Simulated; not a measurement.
# AlN (P6_3mc): energy and pressure against volume, part 3 of 4

How does AlN (P6_3mc) respond to strong compression and slight expansion?

DFT PBEsol, scalar-relativistic, plane waves, PAW. Earlier steps stand in the parts before.

### 5 Volume × 0.88

The COD entry's cell or inner coordinates are ideal or old and differ from later refinements, so a difference from it is no clean test against experiment.

File input.yaml:

```yaml
crystal:
  lattice:
    - [2.9912324607, 0.0, 0.0]
    - [-1.4956162304, 2.5904832996, 0.0]
    - [0.0, 0.0, 4.7521440224]
  atoms:
    - { symbol: Al, position: [0.3333333333, 0.6666666667, -0.0021081372] }
    - { symbol: Al, position: [0.6666666667, 0.3333333333, 0.4978918628] }
    - { symbol: "N", position: [0.3333333333, 0.6666666667, 0.3821081372] }
    - { symbol: "N", position: [0.6666666667, 0.3333333333, 0.8821081372] }
basis:
  ecutwfc: 420
  ecutrho_ratio: 4
kpoints:
  mp_grid: { grid: [10, 10, 6] }
hamiltonian:
  xc: pbesol
scf:
  occupations: { method: gaussian, width: 0.05 }
output:
  forces: true
  stress: true
  eigenvalues: true
relax:
  f_tol: 0.01
  max_steps: 40
  cell: { stress_tol: 0.1, fix: [volume] }
```

The run is started by

```
$ dft run input.yaml --threads 1 --pin off --max-ram 2560MiB --backend cpu --events-out ev --progress --plain --runs-dir out
```

The program printed:

```text
Warning: RAYON_NUM_THREADS=1 ignored (pool sized by the plan → 1); use --threads N
Engine: dft, aarch64-unknown-linux-gnu
Pseudopotentials: kind: paw
Pseudopotential: Al, paw, valence charge 3, recommended cutoff 420 eV (normal), Al.paw
Pseudopotential: N, paw, valence charge 5, recommended cutoff 420 eV (normal), N.paw
Functional definition: PBEsol
  exchange = pbesol_x
  correlation = pbesol_c
Crystal: 4 atoms, lattice volume = 36.823 Å³
Basis set: ecut = 420 eV, 711 PW (Γ), exchange–correlation on 40×40×64 points (8 copies of the dense FFT grid, shifted against one another)
Bands: 12, of which v1, the nominal top of the filled ones, is band 8 counted from 1 (7 counted from 0)
Symmetry: 12 space group operations
Space group: P63mc (ITA 186), of the structure as read, at distance tolerance 3.3e-5 Å
k-points: 56 of 600 (time reversal used)
Non-local potential: Al, projectors of the file, l = 0: 2, l = 1: 2, l = 2: 1
Non-local potential: N, projectors of the file, l = 0: 2, l = 1: 2, l = 2: 1
PAW form: soft (Blöchl's): semilocal exchange-correlation on the pseudo side does not see the compensation charge
PAW frozen core: Al, regenerated for the run's functional, and the local potential with it (the file was generated under x = pbe(κ = 0.804, μ = 0.2195149727645171), c = pbe(β = 0.06672455060314922))
PAW frozen core: N, regenerated for the run's functional, and the local potential with it (the file was generated under x = pbe(κ = 0.804, μ = 0.2195149727645171), c = pbe(β = 0.06672455060314922))
PAW one-centre angular grid: Al, 110 points (default); XC on 64 Gauss nodes
PAW one-centre angular grid: N, 110 points (default); XC on 64 Gauss nodes
Initial density: superposition of atomic densities (neutral atoms: chi_scale 0, normalization atom), corrected by the library's trained network
Initial wavefunctions: pseudopotential atomic-orbital guess
Functional: x = pbesol(κ = 0.804, μ = 0.12345679012345678), c = pbesol(β = 0.046)
SCF iter   1: F=—  HF=-1811.469258 eV  |F-HF|=—  |Δ(HF+E_count)|=         —  Δρ=1.15e-2  dr2=4.98e-2  ethr=1.77e-3  ⟨swp⟩=5.5  Hψ=4473  notcnv=0
preconditioner: auto → none  [insulator: Δε(μ)=4.874 eV  Ē_g=13.941 eV  σ=0.050 eV  W_gap=1.00  n_scr=2 (ndim 8)  ℏωp=24.5 eV  f_vac=0.000  D(μ)=0.00/eV (n_scr^D=0)  ε∞_Penn≈4.1]
SCF iter   2: F=—  HF=-1811.454332 eV  |F-HF|=—  |Δ(HF+E_count)|=   1.49e-2  Δρ=1.67e-3  dr2=1.03e-3  ethr=3.11e-4  ⟨swp⟩=2.9  Hψ=1706  notcnv=0
SCF iter   3: F=—  HF=-1811.454109 eV  |F-HF|=—  |Δ(HF+E_count)|=   2.23e-4  Δρ=5.91e-4  dr2=5.86e-5  ethr=6.41e-6  ⟨swp⟩=2.2  Hψ=1084  notcnv=0
SCF iter   4: F=—  HF=-1811.454494 eV  |F-HF|=—  |Δ(HF+E_count)|=   3.85e-4  Δρ=1.69e-5  dr2=2.86e-8  ethr=6.25e-10  ⟨swp⟩=5.2  Hψ=3882  notcnv=0
iter 5 did not close the SCF: its close was put off for the readings that it lacked (scf_convergence_deferred on its scf_iter line)
SCF iter   5: F=-1811.454494 eV  HF=-1811.454494 eV  |F-HF|=4.18e-10  |Δ(HF+E_count)|=   2.26e-8  Δρ=2.55e-6  dr2=7.31e-10  ethr=1.79e-10  ⟨swp⟩=2.0  Hψ=1080  notcnv=0
SCF iter   6: F=-1811.454494 eV  HF=-1811.454494 eV  |F-HF|=3.16e-11  |Δ(HF+E_count)|=  5.57e-10  Δρ=4.37e-7  dr2=4.69e-11  ethr=4.57e-12  ⟨swp⟩=1.0  Hψ=1894  notcnv=0
SCF 1 converged in 6 iterations: F = -1811.454494 eV  dr2 = 4.69e-11
relax step   1: F+E_penalty+E_count = -1811.45449381 eV  Δ(F+E_penalty+E_count) = +0.000e0 eV  max|allowed force component| = 2.797e-2 eV/Å  Δτ_max = 0.0000 Å  P = +32.722 GPa  Ω = 36.823 Å³  fix = [volume]  reactions: volume +32.722 GPa  (6 SCF iters, dr2 threshold 1.00e-7 eV, accepted)
[... 14 lines left out ...]
relax step   2: F+E_penalty+E_count = -1811.45491366 eV  Δ(F+E_penalty+E_count) = -4.199e-4 eV  max|allowed force component| = 3.431e-2 eV/Å  Δτ_max = 0.0012 Å  P = +32.669 GPa  Ω = 36.823 Å³  energy of the carried Pulay correction = +4.196e-17 eV  fix = [volume]  reactions: volume +32.669 GPa  (6 SCF iters, dr2 threshold 4.00e-7 eV, accepted)
[... 25 lines left out ...]
relax step   4: F+E_penalty+E_count = -1811.45529614 eV  Δ(F+E_penalty+E_count) = -1.958e-5 eV  max|allowed force component| = 3.272e-4 eV/Å  Δτ_max = 0.0007 Å  P = +32.547 GPa  Ω = 36.823 Å³  energy of the carried Pulay correction = -2.098e-17 eV  fix = [volume]  reactions: volume +32.547 GPa  (6 SCF iters, dr2 threshold 4.77e-8 eV, accepted)
[... 16 lines left out ...]
relax step   5: F+E_penalty+E_count = -1811.45530503 eV  Δ(F+E_penalty+E_count) = -8.887e-6 eV  max|allowed force component| = 2.032e-4 eV/Å  Δτ_max = 0.0000 Å  P = +32.548 GPa  Ω = 36.823 Å³  fix = [volume]  reactions: volume +32.548 GPa  stress off target by 3.68e-2 GPa on what of the cell is left free  SCF on the basis re-selected at this cell (its energy is not comparable with the rows above)  (8 SCF iters)
[... 1 line left out ...]
SCF converged after 8 iterations
Free energy (F): -1811.455305 eV
Harris-Foulkes:  -1811.455305 eV  (|F-HF|=0.00e0)
Internal energy: -1811.455305 eV  (E = F + TS)
E sigma→0 (E₀):  -1811.455305 eV
Fermi energy:    11.118157 eV
--- Per-component energies (eV) ---
  E_band       = 47.197131
  E_kinetic    = 329.502783
  E_local      = -422.842902  (includes V_loc(G=0)·N_el)
  E_nonlocal   = 114.099298
  E_hartree    = 147.186349
  E_xc         = -204.874232
  E_vxc        = -219.333721  (∫ρ·V_xc dr)
  E_paw        = -1157.427485  (= ΣΔE_a)
  E_vpaw       = -48.601220  (= ΣTr[D̂ρ^β])
  E_aug_tail   = 0.000195  (compensation charges beyond the density's cutoff)
  E_ewald      = -617.193786
  E_core_change = 0.094476  (= ΣΔE_core)
  E_smearing   = -0.000000  (= −TS)
  E_closure    = 0.000000  (closes the sum)
  Σ components = -1811.455305   (vs F -1811.455305, Δ=0.00e0)
--- Forces (eV/Å), atoms counted from 1 ---
  atom   1  Al     0.00000000    -0.00000000    -0.00020257
  atom   2  Al    -0.00000000     0.00000000    -0.00020257
  atom   3  N     -0.00000000     0.00000000     0.00020379
  atom   4  N      0.00000000    -0.00000000     0.00020379
  max |Σ_I F_I| component: 2.45e-6 eV/Å
--- Stress (GPa, compression-positive) ---
       32.565905       0.000000      -0.000000
        0.000000      32.565905       0.000000
       -0.000000       0.000000      32.510768
  P = ⅓ Tr σ = 32.5475 GPa (325.475 kbar)
--- Band table (eV; the first three rows and the last of 56) ---
  k-point 0: bands = ["-7.4844", "-4.8154", "1.8851", "7.4489", "7.4489", "8.1739", "8.1739", "8.6016", "13.7398", "16.0394", "20.1482", "20.2660"]
  k-point 1: bands = ["-7.3577", "-5.0915", "2.3379", "7.4947", "7.4947", "7.9832", "8.1227", "8.1227", "14.2058", "16.1233", "19.9511", "20.2207"]
  k-point 2: bands = ["-6.9890", "-5.7248", "3.4890", "6.5973", "7.6217", "7.6217", "7.9843", "7.9843", "15.1345", "16.2250", "19.6369", "20.2678"]
  k-point 55: bands = ["-4.4569", "-4.4569", "3.0908", "3.0908", "4.3343", "4.3343", "7.7043", "7.7043", "15.9790", "15.9790", "17.3379", "17.3379"]
--- Relaxed structure (4 steps of the walk, 4 accepted, 1 SCFs on fresh bases) ---
  F+E_penalty+E_count = -1811.45530503 eV   max|allowed force component| = 2.032e-4 eV/Å   (the final SCF, on the basis selected at the relaxed cell)
  cell:  # Å, volume = 36.8231 Å³
    - [2.997847767858462, 2.8931284342722313e-11, -1.443009596549587e-35]
    - [-1.4989238839542864, 2.5962123236294374, -4.277227075586886e-35]
    - [-2.2924963266236305e-35, -9.169985306494522e-35, 4.731194188313049]
  atoms:
    - { symbol: Al, position: [0.3333333333333333, 0.6666666666666667, -0.003131727030729308] }
    - { symbol: Al, position: [0.6666666666666666, 0.3333333333333333, 0.4968682729692707] }
    - { symbol: N, position: [0.3333333333333333, 0.6666666666666667, 0.38313172703072934] }
    - { symbol: N, position: [0.6666666666666666, 0.3333333333333333, 0.8831317270307296] }
```

Run time: 27 s. Hardware: 1 thread of Arm Neoverse N1, shared host; peak memory 0.32 GiB.

How the relaxation went:

```csv
step,energy from step 1 (meV/atom),largest force component (eV/Å),pressure (GPa),volume (Å³/atom)
1,0.0,0.028,32.72,9.206
2,-0.1,0.034,32.67,9.206
3,-0.2,0.017,32.56,9.206
4,-0.2,0.000,32.55,9.206
5,-0.2,0.000,32.55,9.206
```

Step 1 is the start. Step 5 repeats the geometry before it on a plane-wave basis chosen anew for the final cell, which leaves the energy as it was. The run keeps the 12 symmetry operations that it found, so it can't reach a distortion that breaks them.

This gives: volume 9.206 Å³/atom, pressure 32.55 GPa, mesh gap 5.03 eV.

### 6 Volume × 0.84

File input.yaml:

```yaml
crystal:
  lattice:
    - [2.9517196969, 0.0, 0.0]
    - [-1.4758598485, 2.5562642424, 0.0]
    - [0.0, 0.0, 4.6583950077]
  atoms:
    - { symbol: Al, position: [0.3333333333, 0.6666666667, -0.003131727] }
    - { symbol: Al, position: [0.6666666667, 0.3333333333, 0.496868273] }
    - { symbol: "N", position: [0.3333333333, 0.6666666667, 0.383131727] }
    - { symbol: "N", position: [0.6666666667, 0.3333333333, 0.883131727] }
basis:
  ecutwfc: 420
  ecutrho_ratio: 4
kpoints:
  mp_grid: { grid: [10, 10, 6] }
hamiltonian:
  xc: pbesol
scf:
  occupations: { method: gaussian, width: 0.05 }
output:
  forces: true
  stress: true
  eigenvalues: true
relax:
  f_tol: 0.01
  max_steps: 40
  cell: { stress_tol: 0.1, fix: [volume] }
```

The run is started by

```
$ dft run input.yaml --threads 1 --pin off --max-ram 2560MiB --backend cpu --events-out ev --progress --plain --runs-dir out
```

The program printed:

```text
Warning: RAYON_NUM_THREADS=1 ignored (pool sized by the plan → 1); use --threads N
Engine: dft, aarch64-unknown-linux-gnu
Pseudopotentials: kind: paw
Pseudopotential: Al, paw, valence charge 3, recommended cutoff 420 eV (normal), Al.paw
Pseudopotential: N, paw, valence charge 5, recommended cutoff 420 eV (normal), N.paw
Functional definition: PBEsol
  exchange = pbesol_x
  correlation = pbesol_c
Crystal: 4 atoms, lattice volume = 35.149 Å³
Basis set: ecut = 420 eV, 687 PW (Γ), exchange–correlation on 40×40×64 points (8 copies of the dense FFT grid, shifted against one another)
Bands: 12, of which v1, the nominal top of the filled ones, is band 8 counted from 1 (7 counted from 0)
Symmetry: 12 space group operations
Space group: P63mc (ITA 186), of the structure as read, at distance tolerance 3.3e-5 Å
k-points: 56 of 600 (time reversal used)
Non-local potential: Al, projectors of the file, l = 0: 2, l = 1: 2, l = 2: 1
Non-local potential: N, projectors of the file, l = 0: 2, l = 1: 2, l = 2: 1
PAW form: soft (Blöchl's): semilocal exchange-correlation on the pseudo side does not see the compensation charge
PAW frozen core: Al, regenerated for the run's functional, and the local potential with it (the file was generated under x = pbe(κ = 0.804, μ = 0.2195149727645171), c = pbe(β = 0.06672455060314922))
PAW frozen core: N, regenerated for the run's functional, and the local potential with it (the file was generated under x = pbe(κ = 0.804, μ = 0.2195149727645171), c = pbe(β = 0.06672455060314922))
PAW one-centre angular grid: Al, 110 points (default); XC on 64 Gauss nodes
PAW one-centre angular grid: N, 110 points (default); XC on 64 Gauss nodes
Initial density: superposition of atomic densities (neutral atoms: chi_scale 0, normalization atom), corrected by the library's trained network
Initial wavefunctions: pseudopotential atomic-orbital guess
Functional: x = pbesol(κ = 0.804, μ = 0.12345679012345678), c = pbesol(β = 0.046)
SCF iter   1: F=—  HF=-1811.050358 eV  |F-HF|=—  |Δ(HF+E_count)|=         —  Δρ=1.22e-2  dr2=5.30e-2  ethr=1.77e-3  ⟨swp⟩=5.6  Hψ=4512  notcnv=0
preconditioner: auto → none  [insulator: Δε(μ)=4.860 eV  Ē_g=14.313 eV  σ=0.050 eV  W_gap=1.00  n_scr=2 (ndim 8)  ℏωp=25.1 eV  f_vac=0.000  D(μ)=0.00/eV (n_scr^D=0)  ε∞_Penn≈4.1]
SCF iter   2: F=—  HF=-1811.034217 eV  |F-HF|=—  |Δ(HF+E_count)|=   1.61e-2  Δρ=1.89e-3  dr2=1.22e-3  ethr=3.31e-4  ⟨swp⟩=2.9  Hψ=1703  notcnv=0
SCF iter   3: F=—  HF=-1811.033934 eV  |F-HF|=—  |Δ(HF+E_count)|=   2.83e-4  Δρ=6.59e-4  dr2=6.70e-5  ethr=7.63e-6  ⟨swp⟩=2.4  Hψ=1111  notcnv=0
SCF iter   4: F=—  HF=-1811.034269 eV  |F-HF|=—  |Δ(HF+E_count)|=   3.35e-4  Δρ=1.78e-5  dr2=2.68e-8  ethr=6.25e-10  ⟨swp⟩=5.1  Hψ=3888  notcnv=0
iter 5 did not close the SCF: its close was put off for the readings that it lacked (scf_convergence_deferred on its scf_iter line)
SCF iter   5: F=-1811.034269 eV  HF=-1811.034269 eV  |F-HF|=5.16e-10  |Δ(HF+E_count)|=   1.93e-8  Δρ=2.98e-6  dr2=8.73e-10  ethr=1.68e-10  ⟨swp⟩=2.0  Hψ=1120  notcnv=0
SCF iter   6: F=-1811.034269 eV  HF=-1811.034269 eV  |F-HF|=1.86e-11  |Δ(HF+E_count)|=  6.81e-10  Δρ=3.56e-7  dr2=2.84e-11  ethr=5.46e-12  ⟨swp⟩=1.0  Hψ=2053  notcnv=0
SCF 1 converged in 6 iterations: F = -1811.034269 eV  dr2 = 2.84e-11
relax step   1: F+E_penalty+E_count = -1811.03426923 eV  Δ(F+E_penalty+E_count) = +0.000e0 eV  max|allowed force component| = 4.085e-2 eV/Å  Δτ_max = 0.0000 Å  P = +48.604 GPa  Ω = 35.149 Å³  fix = [volume]  reactions: volume +48.604 GPa  (6 SCF iters, dr2 threshold 1.00e-7 eV, accepted)
[... 14 lines left out ...]
relax step   2: F+E_penalty+E_count = -1811.03491828 eV  Δ(F+E_penalty+E_count) = -6.491e-4 eV  max|allowed force component| = 5.339e-2 eV/Å  Δτ_max = 0.0014 Å  P = +48.527 GPa  Ω = 35.149 Å³  energy of the carried Pulay correction = -2.009e-17 eV  fix = [volume]  reactions: volume +48.527 GPa  (6 SCF iters, dr2 threshold 4.00e-7 eV, accepted)
[... 24 lines left out ...]
relax step   4: F+E_penalty+E_count = -1811.03618295 eV  Δ(F+E_penalty+E_count) = -5.418e-5 eV  max|allowed force component| = 6.971e-3 eV/Å  Δτ_max = 0.0016 Å  P = +48.164 GPa  Ω = 35.149 Å³  energy of the carried Pulay correction = +4.018e-17 eV  fix = [volume]  reactions: volume +48.164 GPa  (6 SCF iters, dr2 threshold 6.41e-8 eV, accepted)
[... 24 lines left out ...]
relax step   6: F+E_penalty+E_count = -1811.03622735 eV  Δ(F+E_penalty+E_count) = -4.053e-5 eV  max|allowed force component| = 1.808e-4 eV/Å  Δτ_max = 0.0000 Å  P = +48.160 GPa  Ω = 35.149 Å³  fix = [volume]  reactions: volume +48.160 GPa  stress off target by 6.10e-2 GPa on what of the cell is left free  SCF on the basis re-selected at this cell (its energy is not comparable with the rows above)  (6 SCF iters)
[... 1 line left out ...]
SCF converged after 6 iterations
Free energy (F): -1811.036227 eV
Harris-Foulkes:  -1811.036227 eV  (|F-HF|=2.27e-13)
Internal energy: -1811.036227 eV  (E = F + TS)
E sigma→0 (E₀):  -1811.036227 eV
Fermi energy:    11.789516 eV
--- Per-component energies (eV) ---
  E_band       = 54.603083
  E_kinetic    = 334.173675
  E_local      = -414.233809  (includes V_loc(G=0)·N_el)
  E_nonlocal   = 115.287902
  E_hartree    = 144.872150
  E_xc         = -206.184932
  E_vxc        = -220.978663  (∫ρ·V_xc dr)
  E_paw        = -1158.196034  (= ΣΔE_a)
  E_vpaw       = -49.390516  (= ΣTr[D̂ρ^β])
  E_aug_tail   = 0.000195  (compensation charges beyond the density's cutoff)
  E_ewald      = -626.849850
  E_core_change = 0.094476  (= ΣΔE_core)
  E_smearing   = -0.000000  (= −TS)
  E_closure    = 0.000000  (closes the sum)
  Σ components = -1811.036227   (vs F -1811.036227, Δ=0.00e0)
--- Forces (eV/Å), atoms counted from 1 ---
  atom   1  Al    -0.00000000    -0.00000000     0.00018093
  atom   2  Al     0.00000000     0.00000000     0.00018093
  atom   3  N      0.00000000     0.00000000    -0.00018064
  atom   4  N     -0.00000000    -0.00000000    -0.00018064
  max |Σ_I F_I| component: 5.67e-7 eV/Å
--- Stress (GPa, compression-positive) ---
       48.190833      -0.000000      -0.000000
       -0.000000      48.190833       0.000000
       -0.000000       0.000000      48.099269
  P = ⅓ Tr σ = 48.1603 GPa (481.603 kbar)
--- Band table (eV; the first three rows and the last of 56) ---
  k-point 0: bands = ["-7.2347", "-4.3278", "2.2624", "7.9065", "7.9065", "8.6831", "8.6831", "9.2847", "14.7509", "16.9409", "21.0383", "21.0383"]
  k-point 1: bands = ["-7.0989", "-4.6366", "2.7526", "7.9554", "7.9554", "8.6279", "8.6279", "8.6574", "15.2050", "17.0353", "20.9861", "20.9861"]
  k-point 2: bands = ["-6.7031", "-5.3345", "3.9806", "7.2322", "8.0912", "8.0912", "8.4792", "8.4792", "16.1169", "17.1638", "20.6748", "21.0315"]
  k-point 55: bands = ["-4.0220", "-4.0220", "3.4755", "3.4755", "4.7228", "4.7228", "8.3386", "8.3386", "16.7880", "16.7880", "18.2116", "18.2116"]
--- Relaxed structure (5 steps of the walk, 5 accepted, 1 SCFs on fresh bases) ---
  F+E_penalty+E_count = -1811.03622735 eV   max|allowed force component| = 1.808e-4 eV/Å   (the final SCF, on the basis selected at the relaxed cell)
  cell:  # Å, volume = 35.1493 Å³
    - [2.9637501307926395, 2.8985161309459072e-11, -1.36391447541069e-18]
    - [-1.4818750654214217, 2.5666829037213863, 1.0788239116881378e-18]
    - [-2.152525658122197e-18, 7.232279441606437e-19, 4.620653115207136]
  atoms:
    - { symbol: Al, position: [0.3333333333333333, 0.6666666666666666, -0.00511121644186347] }
    - { symbol: Al, position: [0.6666666666666667, 0.33333333333333337, 0.4948887835581366] }
    - { symbol: N, position: [0.3333333333333333, 0.6666666666666666, 0.38511121644186347] }
    - { symbol: N, position: [0.6666666666666667, 0.33333333333333337, 0.8851112164418634] }
```

It took 29 s on 1 thread of Arm Neoverse N1, shared host; peak memory 0.31 GiB.

Relaxation path:

```csv
step,energy from step 1 (meV/atom),largest force component (eV/Å),pressure (GPa),volume (Å³/atom)
1,0.0,0.041,48.60,8.787
2,-0.2,0.053,48.53,8.787
3,-0.5,0.025,48.23,8.787
4,-0.5,0.007,48.16,8.787
5,-0.5,0.000,48.16,8.787
6,-0.5,0.000,48.16,8.787
```

Step 1 is the start. Step 6 repeats the geometry before it on a plane-wave basis chosen anew for the final cell, which leaves the energy as it was.

In short: volume 8.787 Å³/atom, pressure 48.16 GPa, gap on the mesh 5.01 eV.

[end of part 3 of 4]
